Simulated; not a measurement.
**InSe: response to strain**

InSe is deformed so: zz strain of +3 %. What stress and forces result, by LAPW, PAW and all-electron datasets made for the crystal?

A COD entry behind a cell of this session may itself be a prediction, so a difference from it is no test against experiment.

Method: DFT PBE, scalar-relativistic.

### 1 The starting structure

It takes space group R3m (No. 160, trigonal). The conventional cell has a = 4.000 Å, b = 4.000 Å, c = 24.950 Å, α = 90.00°, β = 90.00°, γ = 120.00°. In (site symmetry 3m) has 3 Se at 2.64 Å and 1 In at 2.80 Å as nearest neighbours. Se (site symmetry 3m) has 3 In at 2.64 Å as nearest neighbours.

Coordinates:

```
CELL_PARAMETERS angstrom
2.00000 1.15470 8.31667
-2.00000 1.15470 8.31667
0.00000 -2.30940 8.31667
ATOMIC_POSITIONS crystal
In 0.00000 0.00000 0.00000
In 0.11220 0.11220 0.11220
Se 0.61550 0.61550 0.61550
Se 0.83000 0.83000 0.83000
```

Atoms are numbered in the order of the input: In1, In2, Se3, Se4.

### 2 After the deformation

Space group R3m before, R3m after.

### 3 All-electron LAPW

input.yaml reads:

```yaml
crystal:
  lattice:
    - [1.9999996503, 1.1547003365, 8.5661701]
    - [-1.9999996503, 1.1547003365, 8.5661701]
    - [0.0, -2.309400673, 8.5661701]
  atoms:
    - { symbol: In, position: [0.0, 0.0, 0.0] }
    - { symbol: In, position: [0.1122, 0.1122, 0.1122] }
    - { symbol: Se, position: [0.6155, 0.6155, 0.6155] }
    - { symbol: Se, position: [0.83, 0.83, 0.83] }
kpoints:
  mp_grid: { grid: [7, 7, 7] }
  band_path:
    path:
      - [0.0, 0.0, 0.0]
      - [-0.5, -0.5, -0.5]
      - [-0.5, -0.1787802864, -0.8212197136]
      - [-0.1787802864, 0.1787802864, -0.5]
      - [0.0, 0.0, -0.5]
      - [0.0, 0.0, 0.0]
      - [0.0, 0.3393901432, -0.3393901432]
      - [-0.3393901432, 0.0, -0.6606098568]
      - [-0.5, 0.0, -0.5]
    npoints: 5
scf:
  occupations: { method: fermi_dirac, width: 0.01 }
hamiltonian:
  xc: pbe
  pseudopotentials: { kind: all_electron, lapw: { basis_error: 0.001 } }
output:
  forces: true
  stress: true
  eigenvalues: true
```

Run with:

```bash
$ dft run input.yaml --threads 1 --pin off --max-ram 4096MiB --backend cpu --events-out ev --progress --plain --runs-dir out
```

The program printed (excerpt; [...] marks lines left out):

```text
LAPW: plane waves up to 8.368 Å⁻¹, error target 1.0e-3 eV per atom; small_component_spin mean_spin; Se in spheres of 1.275 Å, 24 of its electrons in bands, Dirac shells []; In in spheres of 1.382 Å, 21 of its electrons in bands, Dirac shells []
[...]
Pseudopotentials: kind: all_electron
Pseudopotential: In, LAPW, valence charge 21, Koelling and Harmon's equation, gaussian nucleus
Pseudopotential: Se, LAPW, valence charge 24, Koelling and Harmon's equation, gaussian nucleus
Functional definition: PBE
[...]
Crystal: 4 atoms, lattice volume = 118.696 Å³
Basis set: ecut = 266.7607064498242 eV, 1193 PW (Γ), FFT grids on a1−a3, a2−a3, a3, exchange–correlation at level 2
Bands: 54, of which v1, the nominal top of the filled ones, is band 45 counted from 1 (44 counted from 0)
Symmetry: 6 space group operations
Space group: R3m (ITA 160), of the structure as read, at distance tolerance 4.9e-5 Å
k-points: 44 of 343 (time reversal used)
[...]
SCF iter   1: F=—  HF=-452345.749808 eV  |F-HF|=—  |Δ(HF+E_count)|=         —  Δρ=2.51e-2  dr2=1.71e0  ethr=1.90e-3  ⟨swp⟩=2.0  Hψ=15011  notcnv=0
[...]
the basis was enlarged: its passes take 568.4 KiB over the memory plan, 1 of 1 planned eigensolver slots
[...]
SCF iter  10: F=-452345.302288 eV  HF=-452345.302288 eV  |F-HF|=6.93e-8  |Δ(HF+E_count)|=   1.38e-7  Δρ=4.44e-6  dr2=3.01e-8  ethr=1.47e-10  ⟨swp⟩=3.0  Hψ=7149  notcnv=0
[...]
NSCF: frozen V_eff on 41 k-points
SCF converged after 10 iterations
Free energy (F): -452345.302288 eV
[...]
E sigma→0 (E₀):  -452345.302288 eV
Fermi energy:    8.955151 eV
[...]
--- Forces (eV/Å), atoms counted from 1 ---
  atom   1  In     0.00000000    -0.00000000     0.32128704
  atom   2  In     0.00000000    -0.00000000    -0.31823768
  atom   3  Se    -0.00000000     0.00000000     0.06185949
  atom   4  Se     0.00000000     0.00000000    -0.06491556
[...]
--- Stress (GPa, compression-positive) ---
        2.192005       0.000000       0.000000
        0.000000       2.192005       0.000000
        0.000000       0.000000      -0.209885
  P = ⅓ Tr σ = 1.3914 GPa (13.914 kbar)
--- Band table (eV; the first three rows and the last of 44) ---
[...]
```

It took 2.7 min on 1 thread of Arm Neoverse V1, shared host; peak memory 0.59 GiB.

Result: pressure 1.39 GPa; gap 0.50 eV, direct at T; largest force 0.321 eV/Å.

### 4 PAW with frozen cores

input.yaml reads:

```yaml
crystal:
  lattice:
    - [1.9999996503, 1.1547003365, 8.5661701]
    - [-1.9999996503, 1.1547003365, 8.5661701]
    - [0.0, -2.309400673, 8.5661701]
  atoms:
    - { symbol: In, position: [0.0, 0.0, 0.0] }
    - { symbol: In, position: [0.1122, 0.1122, 0.1122] }
    - { symbol: Se, position: [0.6155, 0.6155, 0.6155] }
    - { symbol: Se, position: [0.83, 0.83, 0.83] }
kpoints:
  mp_grid: { grid: [7, 7, 7] }
scf:
  occupations: { method: fermi_dirac, width: 0.01 }
hamiltonian:
  xc: pbe
  pseudopotentials: { kind: paw }
output:
  forces: true
  stress: true
  eigenvalues: true
  efg: { contact_densities: true }
  write_density: true
  write_potential: true
  elf: true
  volumetric_format: npy
```

Run with:

```bash
$ dft run input.yaml --threads 1 --pin off --max-ram 4096MiB --backend cpu --events-out ev --progress --plain --runs-dir out
```

The program printed:

```text
basis.fft_grid_basis auto: the FFT boxes are laid along the combinations [[1, -1, 0], [0, 1, 0], [0, -1, 1]] of the cell's own vectors, 4.000, 8.872 and 4.000 Å long. The dense box has 27×60×27 points. Along the cell's own vectors, as sized, it would have 60×60×60, 4.94 times as many. Of the 6 symmetry operations that the crystal satisfies within crystal.symmetry.tolerance (time reversal apart; of a slab, those that keep its plane) the dense box along the cell's own vectors carries 6, and the one as laid loses 4 of those. basis.fft_grid_basis: typed keeps the cell's own vectors: state it where this run's energies or levels are differenced outside the engine with another run's, or held beside a run that keeps those vectors. Those combinations have planes normal to reciprocal vector 3, as the cell's own vectors have. Each planar average written beside output.write_density, output.write_potential has a row for each plane of the box: 27. The volumetric files lie along those combinations, not along the cell's own vectors: a cube or XSF file states them, and fields.json those of NumPy files.
In: output.efg is read without spin–orbit coupling, which moves field gradients at and beside such atoms by some per cent and up to a factor of two; PAW files take it under magnetization.noncollinear and magnetization.spin_orbit
Engine: dft
Pseudopotentials: kind: paw
Pseudopotential: In, paw, valence charge 13, recommended cutoff 420 eV (normal)
Pseudopotential: Se, paw, valence charge 16, recommended cutoff 420 eV (normal)
[... 1 set-up line as earlier in the session ...]
  parameter kappa = 0.804
  parameter beta = 0.06672455060314922
  exchange = pbe_x(kappa = kappa, mu = beta*pi^2/3)
  correlation = pbe_c(beta = beta)
Crystal: 4 atoms, lattice volume = 118.696 Å³
Basis set: ecut = 420 eV, 2345 PW (Γ), FFT grids on a1−a2, a2, −a2+a3, exchange–correlation on 54×120×54 points (8 copies of the dense FFT grid, shifted against one another)
Bands: 35, of which v1, the nominal top of the filled ones, is band 29 counted from 1 (28 counted from 0)
[... 2 set-up lines as earlier in the session ...]
k-points: 44 of 343 (time reversal used)
Non-local potential: In, projectors of the file, l = 0: 2, l = 1: 2, l = 2: 2, l = 3: 2
Non-local potential: Se, projectors of the file, l = 0: 2, l = 1: 2, l = 2: 3, l = 3: 1
PAW form: soft (Blöchl's): semilocal exchange-correlation on the pseudo side does not see the compensation charge
PAW one-centre angular grid: In, 590 points (default); XC on 64 Gauss nodes
PAW one-centre angular grid: Se, 590 points (default); XC on 64 Gauss nodes
Initial density: superposition of atomic densities (neutral atoms: chi_scale 0, normalization atom), corrected by the library's trained network
Initial wavefunctions: pseudopotential atomic-orbital guess
Functional: x = pbe(κ = 0.804, μ = 0.2195149727645171), c = pbe(β = 0.06672455060314922)
SCF iter   1: F=—  HF=-22135.878112 eV  |F-HF|=—  |Δ(HF+E_count)|=         —  Δρ=1.61e-3  dr2=8.59e-3  ethr=1.77e-3  ⟨swp⟩=6.9  Hψ=6371  notcnv=0
preconditioner: auto → Resta (q_TF=auto, 2.421 Å⁻¹)  ε∞=3.3  [insulator: Δε(μ)=0.773 eV  Ē_g=13.885 eV  σ=0.010 eV  W_gap=1.00  n_scr=30 (ndim 8)  ℏωp=21.0 eV  f_vac=0.085  D(μ)=0.00/eV (n_scr^D=0)  ε∞_Penn≈3.3]
SCF iter   2: F=—  HF=-22135.874534 eV  |F-HF|=—  |Δ(HF+E_count)|=   3.58e-3  Δρ=7.57e-4  dr2=6.27e-4  ethr=1.48e-5  ⟨swp⟩=2.9  Hψ=3020  notcnv=0  defer=50
SCF iter   3: F=—  HF=-22135.874566 eV  |F-HF|=—  |Δ(HF+E_count)|=   3.25e-5  Δρ=3.81e-4  dr2=1.59e-4  ethr=1.08e-6  ⟨swp⟩=2.0  Hψ=2474  notcnv=0  defer=50
SCF iter   4: F=—  HF=-22135.874668 eV  |F-HF|=—  |Δ(HF+E_count)|=   1.02e-4  Δρ=9.11e-5  dr2=1.13e-5  ethr=2.74e-7  ⟨swp⟩=2.0  Hψ=2526  notcnv=0  defer=50
SCF iter   5: F=—  HF=-22135.874681 eV  |F-HF|=—  |Δ(HF+E_count)|=   1.30e-5  Δρ=2.53e-5  dr2=1.68e-6  ethr=1.94e-8  ⟨swp⟩=2.0  Hψ=2766  notcnv=0  defer=50
SCF iter   6: F=—  HF=-22135.874682 eV  |F-HF|=—  |Δ(HF+E_count)|=   6.65e-7  Δρ=8.12e-6  dr2=1.26e-7  ethr=2.90e-9  ⟨swp⟩=2.0  Hψ=2766  notcnv=0  defer=50
SCF iter   7: F=-22135.874682 eV  HF=-22135.874682 eV  |F-HF|=4.21e-9  |Δ(HF+E_count)|=   1.75e-7  Δρ=2.57e-6  dr2=7.82e-9  ethr=1.72e-10  ⟨swp⟩=12.6  Hψ=10196  notcnv=0
SCF 1 converged in 7 iterations: F = -22135.874682 eV  dr2 = 7.82e-9
SCF converged after 7 iterations
Free energy (F): -22135.874682 eV
Harris-Foulkes:  -22135.874682 eV  (|F-HF|=4.21e-9)
Internal energy: -22135.874682 eV  (E = F + TS)
E sigma→0 (E₀):  -22135.874682 eV
Fermi energy:    7.260196 eV
--- Per-component energies (eV) ---
  E_band       = -921.104393
  E_kinetic    = 722.011792
  E_local      = -7946.979316  (includes V_loc(G=0)·N_el)
  E_nonlocal   = -456.993924
  E_hartree    = 3662.138460
  E_xc         = -638.382080
  E_vxc        = -394.041129  (∫ρ·V_xc dr)
  E_paw        = -12132.800137  (= ΣΔE_a)
  E_vpaw       = -169.377358  (= ΣTr[D̂ρ^β])
  E_aug_tail   = -0.001160  (compensation charges beyond the density's cutoff)
  E_ewald      = -5344.868317
  E_smearing   = -0.000000  (= −TS)
  E_closure    = 0.000000  (closes the sum)
  Σ components = -22135.874682   (vs F -22135.874682, Δ=0.00e0)
--- Forces (eV/Å), atoms counted from 1 ---
  atom   1  In    -0.00000000     0.00000000     0.32129591
  atom   2  In     0.00000000     0.00000000    -0.31824735
  atom   3  Se     0.00000000    -0.00000000     0.06256273
  atom   4  Se     0.00000000    -0.00000000    -0.06559206
  max |Σ_I F_I| component: 1.92e-5 eV/Å
--- Stress (GPa, compression-positive) ---
        2.182952       0.000000       0.000000
        0.000000       2.182952       0.000000
        0.000000       0.000000      -0.218802
  P = ⅓ Tr σ = 1.3824 GPa (13.824 kbar)
--- PAW observables at the nuclei: V_zz in 10²¹ V/m², potentials from the cell's mean, atoms counted from 1 ---
  atom   1  In V_zz =    -9.546014   η = 0.0000   by run symmetry: allowed
            electrostatic potential = -7935.756130 V   contact ρ = 1133018.819911 e/Å³
  atom   2  In V_zz =    -9.558998   η = 0.0000   by run symmetry: allowed
            electrostatic potential = -7935.755828 V   contact ρ = 1133018.777613 e/Å³
  atom   3  Se V_zz =    -4.219542   η = 0.0000   by run symmetry: allowed
            electrostatic potential = -4709.742616 V   contact ρ = 262887.817109 e/Å³
  atom   4  Se V_zz =    -4.513471   η = 0.0000   by run symmetry: allowed
            electrostatic potential = -4709.741417 V   contact ρ = 262887.668011 e/Å³
--- Band table (eV; the first three rows and the last of 44) ---
  k-point 0: bands = ["-40.3334", "-40.3334", "-40.3315", "-40.3315", "-40.3137", "-40.3137", "-40.3127", "-40.3127", "-40.3060", "-40.3054", "-7.6060", "-7.4710", "-7.4710", "-7.4142", "-7.4142", "-7.3857", "-7.3857", "-7.2417", "-7.2417", "-7.2225", "-6.3725", "-5.9934", "0.8441", "3.5354", "5.5183", "5.8702", "5.8702", "5.9856", "5.9856", "8.8435", "9.2193", "11.5952", "11.5952", "11.9868", "12.6288"]
  k-point 1: bands = ["-40.3334", "-40.3334", "-40.3315", "-40.3314", "-40.3137", "-40.3137", "-40.3128", "-40.3127", "-40.3060", "-40.3054", "-7.6176", "-7.5294", "-7.4857", "-7.4654", "-7.4001", "-7.3910", "-7.3782", "-7.2747", "-7.2433", "-7.1731", "-6.1561", "-5.8084", "0.9924", "3.2319", "4.7199", "5.3880", "5.6279", "5.7808", "5.9545", "9.1382", "9.9774", "10.7921", "11.7505", "11.7569", "12.6203"]
  k-point 2: bands = ["-40.3334", "-40.3333", "-40.3315", "-40.3313", "-40.3138", "-40.3137", "-40.3128", "-40.3127", "-40.3059", "-40.3053", "-7.7043", "-7.6094", "-7.5531", "-7.4597", "-7.4021", "-7.3689", "-7.3542", "-7.2942", "-7.2461", "-7.1266", "-5.6665", "-5.3886", "1.1960", "2.3994", "3.4969", "5.0209", "5.1869", "5.3504", "6.0069", "8.8926", "9.1113", "10.9395", "11.3399", "11.8967", "13.4697"]
  k-point 43: bands = ["-40.3334", "-40.3334", "-40.3315", "-40.3314", "-40.3137", "-40.3137", "-40.3128", "-40.3127", "-40.3060", "-40.3054", "-7.6152", "-7.5232", "-7.4947", "-7.4656", "-7.4000", "-7.3909", "-7.3782", "-7.2778", "-7.2431", "-7.1729", "-6.0626", "-5.9105", "1.2517", "2.7623", "4.8077", "5.0039", "5.5663", "5.8505", "6.8670", "8.5068", "10.0227", "10.8899", "11.6550", "11.8602", "13.0023"]
```

Run time: 26 s. Hardware: 1 thread of Arm Neoverse V1, shared host; peak memory 0.46 GiB.

Result: pressure 1.38 GPa; gap on the k mesh 0.78 eV (an odd mesh misses the zone boundary); largest force 0.321 eV/Å; Vzz In1 -9.55 (η = 0.00), In2 -9.56 (η = 0.00), Se3 -4.22 (η = 0.00), Se4 -4.51 (η = 0.00) (10²¹ V/m²).

The fields are shown in the conventional cell of this run's space group, carried over from its grid by interpolation.

Density in a lattice plane of the grid's cell (edges 4.00 and 25.70 Å, at 0.000 of the third edge), which holds In and Se.

Values in e/Å³, 12 rows by 6 columns:
```
 0.03  0.04  0.08  0.12  0.08  0.04
37.05  2.19  0.21  0.06  0.21  2.21
 0.04  0.05  0.09  0.13  0.09  0.05
 0.23  0.18  0.17  0.24  0.17  0.18
 0.98  0.44  0.08  0.02  0.08  0.44
 0.02  0.05  0.21  0.38  0.21  0.05
 0.02  0.03  0.09  0.14  0.09  0.03
 0.02  0.05  0.17  0.31  0.17  0.05
 0.01  0.02  0.08  0.14  0.08  0.02
 0.11  0.11  0.20  0.31  0.20  0.11
 1.78  0.54  0.09  0.03  0.09  0.54
13.05  2.62  0.18  0.09  0.18  2.62
```
Columns run along the first of these edges and rows up along the second, over one cell in 6 and 12 even steps from the bottom left corner. Atoms in the plane (fractional): In at (0.00, 0.00), In at (0.00, 0.11), Se at (0.00, 0.62), Se at (0.00, 0.83).

ELF in the same plane.

Values, 12 rows by 6 columns:
```
0.02 0.05 0.38 0.63 0.38 0.05
0.14 0.74 0.59 0.09 0.59 0.74
0.09 0.11 0.25 0.31 0.25 0.11
0.56 0.49 0.23 0.22 0.23 0.49
0.86 0.82 0.38 0.02 0.38 0.82
0.01 0.12 0.61 0.75 0.61 0.12
0.02 0.08 0.25 0.27 0.25 0.08
0.02 0.10 0.22 0.21 0.22 0.10
0.01 0.05 0.38 0.56 0.38 0.05
0.15 0.21 0.60 0.69 0.60 0.21
0.21 0.28 0.25 0.06 0.25 0.28
0.00 0.18 0.22 0.28 0.22 0.18
```
Columns run along the first of these edges and rows up along the second, over one cell in 6 and 12 even steps from the bottom left corner. Atoms in the plane (fractional): In at (0.00, 0.00), In at (0.00, 0.11), Se at (0.00, 0.62), Se at (0.00, 0.83).

Both are smooth fields of the valence electrons: close to the nuclei they are not physical.

The highest ELF values outside the cores: 0.87 beside Se, off the lines to its neighbours, 0.9 Å from Se; 0.81 on the Se–In line, 0.9 Å from Se; 0.81 in the shell around Se, 0.8 Å from Se.

(Part 1 of 2 ends here.)
